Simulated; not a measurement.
**SiHBr (singlet): correlated methods under varied settings at a displaced geometry (v1)**

What do other methods and options give for SiHBr (singlet) at this geometry, and how long do they take?

Method: the settings change from run to run; program: unnamed code, Gaussian basis.

21 further runs of the same task are left out: 11 that didn't finish, 10 set aside as unsound or not needed.

## (1) The geometry

The geometry is a PBE0/def2-TZVP stationary point (not a proven minimum) with its atoms shifted at random (size 0.040 Å). No spin-orbit coupling is included. The filled d shell of Br may be among the frozen orbitals whatever the setting's name suggests; the logs give the count.

3 atoms, charge 0, spin multiplicity 1.

Atoms are counted from 1 here; the program's logs count them from 0.

Bond lengths: Si1–Br2 2.255 Å, Si1–H3 1.565 Å. Angles: Br2–Si1–H3 92.3°.

## (2) CISD/x2c-TZVPPall

in.yaml

```yaml
crystal:
  periodic: [false, false, false]
  atoms:
    - {symbol: Si, position_ang: [0.000175, -0.084666, 1.650715]}
    - {symbol: Br, position_ang: [-0.000658, 0.011156, -0.602651]}
    - {symbol: H, position_ang: [0.047306, 1.474784, 1.778924]}
basis:
  gaussian: {orbitals: x2c-TZVPPall, fitting: {mean_field: def2-universal-jkfit}}
correlation: {active_space: {ras: {orbitals: [6, 0, 79], electrons: 12, max_holes: 2, max_particles: 2}, fixed_orbitals: true}}
```

The run is started by

```sh
$ dft run in.yaml --threads 1 --pin off --events-out ev --progress --plain --max-ram 2393MiB
```

Log:

```text
Functional definition: HF
  name "HF"
  cite "Fock, Z. Phys. 61, 126 (1930) doi:10.1007/BF01340294"
  parent pbe
  exchange = exact_x
  correlation = 0
412 factors; integrals over basis functions are off by at most 1.2e0 eV
mean field evaluation 1: about -78764.5912 eV, gradient 1.1e1 eV
mean field evaluation 2: about -78765.1067 eV, gradient 5.9e0 eV
mean field evaluation 4: about -78765.2084 eV, gradient 5.1e-1 eV
mean field evaluation 8: about -78765.2105 eV, gradient 1.7e-6 eV
mean field -78765.21052532 eV, -2894.5680978283 hartree, gradient 1.7e-6 eV, S^2 0.000000; 0 other end points of the search recorded, 0 dependent functions left out
reference -78765.21052532 eV, -2894.5680978283 hartree; 25, 25 occupied and 79, 79 virtual orbitals, 412 factors
state -78772.44319359 eV, -2894.8338934845 hartree
Total energy: -78772.44319359 eV, -2894.8338934845 hartree
Relativity: scalar
```

Wall time 6 s (1 thread of Arm Neoverse V2, shared host); peak memory 0.39 GiB.

From the report: 164,477 determinants.

## (3) HF/cc-pVDZ

in.yaml

```yaml
crystal:
  periodic: [false, false, false]
  atoms:
    - {symbol: Si, position_ang: [0.000175, -0.084666, 1.650715]}
    - {symbol: Br, position_ang: [-0.000658, 0.011156, -0.602651]}
    - {symbol: H, position_ang: [0.047306, 1.474784, 1.778924]}
basis:
  gaussian: {orbitals: cc-pVDZ, point_charges: [{charge: 0.50, position_ang: [3.870, -0.750, 0.798]}]}
magnetization: {spin_polarized: true, initial_magnetization: 0}
hamiltonian: {xc: hf}
scf: {lower_state_search: off}
output: {orbitals: {seedname: orbitals}}
```

Same command.

Log:

```text
Functional definition: HF
  name "HF"
  cite "Fock, Z. Phys. 61, 126 (1930) doi:10.1007/BF01340294"
  parent pbe
  exchange = exact_x
  correlation = 0
these checks for a lower state are left out or cut short: stability, starts, cluster_reference, orbital_swaps, neighbouring_geometries, increment
544 factors; integrals over basis functions are off by at most 1.2e-3 eV
mean field evaluation 1: about -77875.4372 eV, gradient 7.6e0 eV
mean field evaluation 2: about -77875.4391 eV, gradient 7.6e0 eV
mean field evaluation 4: about -77875.9863 eV, gradient 7.9e-1 eV
mean field evaluation 8: about -77875.9970 eV, gradient 8.9e-5 eV
mean field -77875.99703139 eV, -2861.8901046571 hartree, gradient 1.8e-6 eV, S^2 0.000000; 0 other end points of the search recorded, 0 dependent functions left out
reference -77875.99703139 eV, -2861.8901046571 hartree; 25, 25 occupied and 25, 25 virtual orbitals, 544 factors
Total energy: -77875.99703139 eV, -2861.8901046571 hartree
Checks for a lower state left out: stability, starts, cluster_reference, orbital_swaps, neighbouring_geometries, increment
```

Wall time 0.48 s (1 thread of Arm Neoverse V2, shared host).

From the report: ⟨S²⟩ of the determinant 0.000 (pure singlet: 0.00).

## (4) BCCD on UHF/cc-pVDZ

in.yaml

```yaml
crystal:
  periodic: [false, false, false]
  atoms:
    - {symbol: Si, position_ang: [0.000175, -0.084666, 1.650715]}
    - {symbol: Br, position_ang: [-0.000658, 0.011156, -0.602651]}
    - {symbol: H, position_ang: [0.047306, 1.474784, 1.778924]}
basis:
  gaussian: {orbitals: cc-pVDZ}
magnetization: {spin_polarized: true, initial_magnetization: 0}
correlation: {method: bccd, electrons: outside_noble_gas}
accuracy: high
output: {forces: true}
```

Launched as before.

Log, shortened:

```text
Functional definition: HF
  name "HF"
  cite "Fock, Z. Phys. 61, 126 (1930) doi:10.1007/BF01340294"
  parent pbe
[...]
981 factors; integrals over basis functions are off by at most 4.6e-9 eV
[...]
mean field -77876.08114727 eV, -2861.8931958584 hartree, gradient 3.3e-8 eV, S^2 0.202224; 6 other end points of the search recorded, 0 dependent functions left out
determinant -77876.08114727 eV, -2861.8931958584 hartree, with singles and doubles -77882.16517683 eV, -2862.1167798208 hartree
determinant -77874.19580552 eV, -2861.8239108271 hartree, with singles and doubles -77880.08213177 eV, -2862.0402293270 hartree
19 core orbitals not correlated: weight in the atoms' cores, before any rotation towards them, 1.000 or more for the frozen orbitals, at most 0.000 for the correlated occupied ones
reference -77876.08114727 eV, -2861.8931958584 hartree; 6, 6 occupied and 25, 25 virtual orbitals, 981 factors
second order -5.15839778 eV of doubles, -0.00000000 eV of singles
cycle   1  -6.11287282 eV  change   -2.9e-2 eV  update   2.3e-2
[...]
cycle  27  -6.09176467 eV  change   1.9e-10 eV  update  8.5e-10
[...]
Total energy: -77882.17291194 eV, -2862.1170640810 hartree
Atom 0 at     0.000175    -0.084666     1.650715 Å, force     0.019163     0.622913     0.255704 eV/Å
Atom 1 at    -0.000658     0.011156    -0.602651 Å, force    -0.003811    -0.105326    -0.389263 eV/Å
Atom 2 at     0.047306     1.474784     1.778924 Å, force    -0.015353    -0.517587     0.133559 eV/Å
Dipole moment:     0.000668     0.008033     0.258545 e Å
```

Wall time 10 s (1 thread of Arm Neoverse V2, shared host).

From the report: ⟨S²⟩ of the determinant 0.202 (pure singlet: 0.00); correlation -6.0918 eV; largest double amplitude 0.08.

## (5) BCCD(T) on UHF/cc-pVDZ

Changes to in.yaml since step 4:

```diff
@@ -9,4 +9,4 @@
 magnetization: {spin_polarized: true, initial_magnetization: 0}
-correlation: {method: bccd, electrons: outside_noble_gas}
-accuracy: high
+correlation: {method: bccd_t, electrons: valence}
+scf: {omitted_lower_state_checks: [cluster_reference]}
 output: {forces: true}
```

The command is unchanged.

Log, shortened:

```text
Functional definition: HF
  name "HF"
  cite "Fock, Z. Phys. 61, 126 (1930) doi:10.1007/BF01340294"
  parent pbe
[...]
544 factors; integrals over basis functions are off by at most 1.2e-3 eV
[...]
mean field -77876.08106492 eV, -2861.8931928322 hartree, gradient 5.5e-6 eV, S^2 0.202209; 4 other end points of the search recorded, 0 dependent functions left out
14 core orbitals not correlated: weight in the atoms' cores, before any rotation towards them, 1.000 or more for the frozen orbitals, at most 0.000 for the correlated occupied ones
reference -77876.08106492 eV, -2861.8931928322 hartree; 11, 11 occupied and 25, 25 virtual orbitals, 544 factors
second order -5.53060866 eV of doubles, -0.00000000 eV of singles
cycle   1  -6.04408771 eV  change   -5.1e-1 eV  update   7.8e-2
[...]
cycle  18  -6.41438286 eV  change   -2.8e-7 eV  update   2.5e-7
perturbative correction -0.18104346 eV, -0.0066532244 hartree
[...]
Total energy: -77882.67649124 eV, -2862.1355702788 hartree
Atom 0 at     0.000175    -0.084666     1.650715 Å, force     0.017810     0.577883     0.256374 eV/Å
Atom 1 at    -0.000658     0.011156    -0.602651 Å, force    -0.003756    -0.103405    -0.390795 eV/Å
Atom 2 at     0.047306     1.474784     1.778924 Å, force    -0.014054    -0.474479     0.134421 eV/Å
Dipole moment:     0.000609     0.007520     0.231809 e Å
Checks for a lower state left out: cluster_reference
```

It took 9 s on 1 thread of Arm Neoverse V2, shared host.

From the report: ⟨S²⟩ of the determinant 0.202 (pure singlet: 0.00); correlation -6.5954 eV; largest double amplitude 0.08.

## (6) HF/6-31G*

in.yaml

```yaml
crystal:
  periodic: [false, false, false]
  atoms:
    - {symbol: Si, position_ang: [0.000175, -0.084666, 1.650715]}
    - {symbol: Br, position_ang: [-0.000658, 0.011156, -0.602651]}
    - {symbol: H, position_ang: [0.047306, 1.474784, 1.778924]}
basis:
  gaussian: {orbitals: "6-31G*"}
magnetization: {spin_polarized: false}
hamiltonian: {xc: hf}
output: {orbitals: {seedname: orbitals}}
```

Launched as before.

Log:

```text
Functional definition: HF
  name "HF"
  cite "Fock, Z. Phys. 61, 126 (1930) doi:10.1007/BF01340294"
  parent pbe
  exchange = exact_x
  correlation = 0
528 factors; integrals over basis functions are off by at most 1.2e-3 eV
mean field evaluation 1: about -77867.3169 eV, gradient 1.1e1 eV
mean field evaluation 2: about -77867.3436 eV, gradient 1.1e1 eV
mean field evaluation 4: about -77867.9125 eV, gradient 1.5e0 eV
mean field evaluation 8: about -77867.9257 eV, gradient 3.0e-4 eV
mean field -77867.92571310 eV, -2861.5934891806 hartree, gradient 5.5e-6 eV, S^2 0.000000; 0 other end points of the search recorded, 0 dependent functions left out
reference -77867.92571310 eV, -2861.5934891806 hartree; 25, 25 occupied and 31, 31 virtual orbitals, 528 factors
Total energy: -77867.92571310 eV, -2861.5934891806 hartree
```

It took 0.48 s on 1 thread of Arm Neoverse V2, shared host.

## (7) MP2 on RHF/cc-pVDZ

Changes to in.yaml since step 6:

```diff
@@ -7,5 +7,4 @@
 basis:
-  gaussian: {orbitals: "6-31G*"}
+  gaussian: {orbitals: cc-pVDZ}
 magnetization: {spin_polarized: false}
-hamiltonian: {xc: hf}
-output: {orbitals: {seedname: orbitals}}
+correlation: {method: mp2, electrons: valence}
```

The command is unchanged.

Log:

```text
Functional definition: HF
  name "HF"
  cite "Fock, Z. Phys. 61, 126 (1930) doi:10.1007/BF01340294"
  parent pbe
  exchange = exact_x
  correlation = 0
544 factors; integrals over basis functions are off by at most 1.2e-3 eV
mean field evaluation 1: about -77875.4839 eV, gradient 1.1e1 eV
mean field evaluation 2: about -77875.4858 eV, gradient 1.1e1 eV
mean field evaluation 4: about -77876.0471 eV, gradient 1.1e0 eV
mean field evaluation 8: about -77876.0583 eV, gradient 9.2e-5 eV
mean field -77876.05833404 eV, -2861.8923574878 hartree, gradient 3.2e-6 eV, S^2 0.000000; 0 other end points of the search recorded, 0 dependent functions left out; unrestricted orbitals would lower it
mean field evaluation 16: about -77876.0785 eV, gradient 1.7e-1 eV
14 core orbitals not correlated: weight in the atoms' cores, before any rotation towards them, 1.000 or more for the frozen orbitals, at most 0.000 for the correlated occupied ones
reference -77876.05833404 eV, -2861.8923574878 hartree; 11, 11 occupied and 25, 25 virtual orbitals, 544 factors
second order -5.67467603 eV of doubles, -0.00000000 eV of singles
Total energy: -77881.73301007 eV, -2862.1008979854 hartree
```

Wall time 0.57 s (1 thread of Arm Neoverse V2, shared host).

## (8) BCCD(T) on UHF/cc-pVDZ

Changes to in.yaml since step 7:

```diff
@@ -8,3 +8,6 @@
   gaussian: {orbitals: cc-pVDZ}
-magnetization: {spin_polarized: false}
-correlation: {method: mp2, electrons: valence}
+magnetization: {spin_polarized: true, initial_magnetization: 0}
+correlation: {method: bccd_t, electrons: outside_noble_gas}
+accuracy: high
+scf: {lower_state_search: light}
+output: {forces: true}
```

Same command.

Log, shortened:

```text
Functional definition: HF
  name "HF"
  cite "Fock, Z. Phys. 61, 126 (1930) doi:10.1007/BF01340294"
  parent pbe
[...]
981 factors; integrals over basis functions are off by at most 4.6e-9 eV
[...]
mean field -77876.08114727 eV, -2861.8931958584 hartree, gradient 3.3e-8 eV, S^2 0.202224; 6 other end points of the search recorded, 0 dependent functions left out
determinant -77876.08114727 eV, -2861.8931958584 hartree, with singles and doubles -77882.16517683 eV, -2862.1167798208 hartree
determinant -77874.19580552 eV, -2861.8239108271 hartree, with singles and doubles -77880.08213177 eV, -2862.0402293270 hartree
19 core orbitals not correlated: weight in the atoms' cores, before any rotation towards them, 1.000 or more for the frozen orbitals, at most 0.000 for the correlated occupied ones
reference -77876.08114727 eV, -2861.8931958584 hartree; 6, 6 occupied and 25, 25 virtual orbitals, 981 factors
second order -5.15839778 eV of doubles, -0.00000000 eV of singles
cycle   1  -6.11287282 eV  change   -2.9e-2 eV  update   2.3e-2
[...]
cycle  27  -6.09176467 eV  change   1.9e-10 eV  update  8.5e-10
perturbative correction -0.16978323 eV, -0.0062394187 hartree
[...]
Total energy: -77882.34269517 eV, -2862.1233034997 hartree
Atom 0 at     0.000175    -0.084666     1.650715 Å, force     0.017787     0.575001     0.295127 eV/Å
Atom 1 at    -0.000658     0.011156    -0.602651 Å, force    -0.003774    -0.101882    -0.429860 eV/Å
Atom 2 at     0.047306     1.474784     1.778924 Å, force    -0.014013    -0.473119     0.134733 eV/Å
Dipole moment:     0.000605     0.007543     0.229429 e Å
```

It took 11 s on 1 thread of Arm Neoverse V2, shared host.

From the report: ⟨S²⟩ of the determinant 0.202 (pure singlet: 0.00); correlation -6.2615 eV; largest double amplitude 0.08.

## (9) CCSDTQ on RHF/STO-3G

in.yaml

```yaml
crystal:
  periodic: [false, false, false]
  atoms:
    - {symbol: Si, position_ang: [0.000175, -0.084666, 1.650715]}
    - {symbol: Br, position_ang: [-0.000658, 0.011156, -0.602651]}
    - {symbol: H, position_ang: [0.047306, 1.474784, 1.778924]}
basis:
  gaussian: {orbitals: STO-3G}
magnetization: {spin_polarized: false}
correlation: {method: ccsdtq, electrons: outside_noble_gas}
scf: {lower_state_search: off}
```

Same command.

Log, shortened:

```text
Functional definition: HF
  name "HF"
  cite "Fock, Z. Phys. 61, 126 (1930) doi:10.1007/BF01340294"
  parent pbe
[...]
375 factors; integrals over basis functions are off by at most 4.0e-8 eV
[...]
mean field -77030.76869235 eV, -2830.8285361136 hartree, gradient 1.8e-6 eV, S^2 0.000000; 0 other end points of the search recorded, 0 dependent functions left out
19 core orbitals not correlated: weight in the atoms' cores, before any rotation towards them, 1.000 or more for the frozen orbitals, at most 0.000 for the correlated occupied ones
reference -77030.76869235 eV, -2830.8285361136 hartree; 6, 6 occupied and 3, 3 virtual orbitals, 375 factors
second order -1.00900037 eV of doubles, -0.00000000 eV of singles
cycle   1  -1.27588289 eV  change   -2.7e-1 eV  update   7.0e-2
[...]
cycle  15  -1.52267525 eV  change    9.0e-8 eV  update   9.3e-7
Total energy: -77032.29136761 eV, -2830.8844933970 hartree
Checks for a lower state left out: stability, starts, cluster_reference, orbital_swaps, neighbouring_geometries, increment
```

Wall time 1.6 s (1 thread of Arm Neoverse V2, shared host).

From the report: correlation -1.5227 eV; T1 0.014; largest double amplitude 0.07.

## (10) BCCD on UHF/cc-pVDZ

in.yaml

```yaml
crystal:
  periodic: [false, false, false]
  atoms:
    - {symbol: Si, position_ang: [0.000175, -0.084666, 1.650715]}
    - {symbol: Br, position_ang: [-0.000658, 0.011156, -0.602651]}
    - {symbol: H, position_ang: [0.047306, 1.474784, 1.778924]}
basis:
  gaussian: {orbitals: cc-pVDZ}
magnetization: {spin_polarized: true, initial_magnetization: 0}
correlation: {method: bccd, electrons: outside_noble_gas, diis_vectors: 12}
scf: {lower_state_search: full}
```

Same command.

Log, shortened:

```text
Functional definition: HF
  name "HF"
  cite "Fock, Z. Phys. 61, 126 (1930) doi:10.1007/BF01340294"
  parent pbe
[...]
544 factors; integrals over basis functions are off by at most 1.2e-3 eV
[...]
mean field -77876.08106492 eV, -2861.8931928322 hartree, gradient 5.5e-6 eV, S^2 0.202209; 8 other end points of the search recorded, 0 dependent functions left out
determinant -77876.08106492 eV, -2861.8931928322 hartree, with singles and doubles -77882.16508680 eV, -2862.1167765123 hartree
determinant -77874.19571159 eV, -2861.8239073752 hartree, with singles and doubles -77880.08203842 eV, -2862.0402258963 hartree
19 core orbitals not correlated: weight in the atoms' cores, before any rotation towards them, 1.000 or more for the frozen orbitals, at most 0.000 for the correlated occupied ones
reference -77876.08106492 eV, -2861.8931928322 hartree; 6, 6 occupied and 25, 25 virtual orbitals, 544 factors
second order -5.15838521 eV of doubles, -0.00000000 eV of singles
cycle   1  -6.11286145 eV  change   -2.9e-2 eV  update   2.3e-2
[...]
cycle  11  -6.09175495 eV  change    2.6e-6 eV  update   1.2e-5
Total energy: -77882.17281987 eV, -2862.1170606975 hartree
```

It took 3.1 s on 1 thread of Arm Neoverse V2, shared host.

From the report: ⟨S²⟩ of the determinant 0.202 (pure singlet: 0.00); correlation -6.0918 eV; largest double amplitude 0.08.

## (11) The runs in one table

```csv
level,correlated,functions,energy (eV),time
CISD/x2c-TZVPPall,outside noble gas,104,-78772.4432,6 s
HF/cc-pVDZ (beside a point charge),,50,-77875.9970,0.48 s
BCCD on UHF/cc-pVDZ,outside noble gas,50,-77882.1729,10 s
BCCD(T) on UHF/cc-pVDZ,valence,50,-77882.6765,9 s
HF/6-31G*,,56,-77867.9257,0.48 s
MP2 on RHF/cc-pVDZ,valence,50,-77881.7330,0.57 s
BCCD(T) on UHF/cc-pVDZ,outside noble gas,50,-77882.3427,11 s
CCSDTQ on RHF/STO-3G,outside noble gas,28,-77032.2914,1.6 s
BCCD on UHF/cc-pVDZ,outside noble gas,50,-77882.1728,3.1 s
```

## (12) What came out

```
quantity                                       value
    runs                                           9
quickest  HF/cc-pVDZ (beside a point charge), 0.48 s
 slowest                BCCD(T) on UHF/cc-pVDZ, 11 s
```

In words: Total energies in different bases, with other cores or another treatment of relativity can't be set against each other. BCCD(T) on UHF/cc-pVDZ took 23 times as long as HF/cc-pVDZ (beside a point charge); the jobs differ in more than the method.
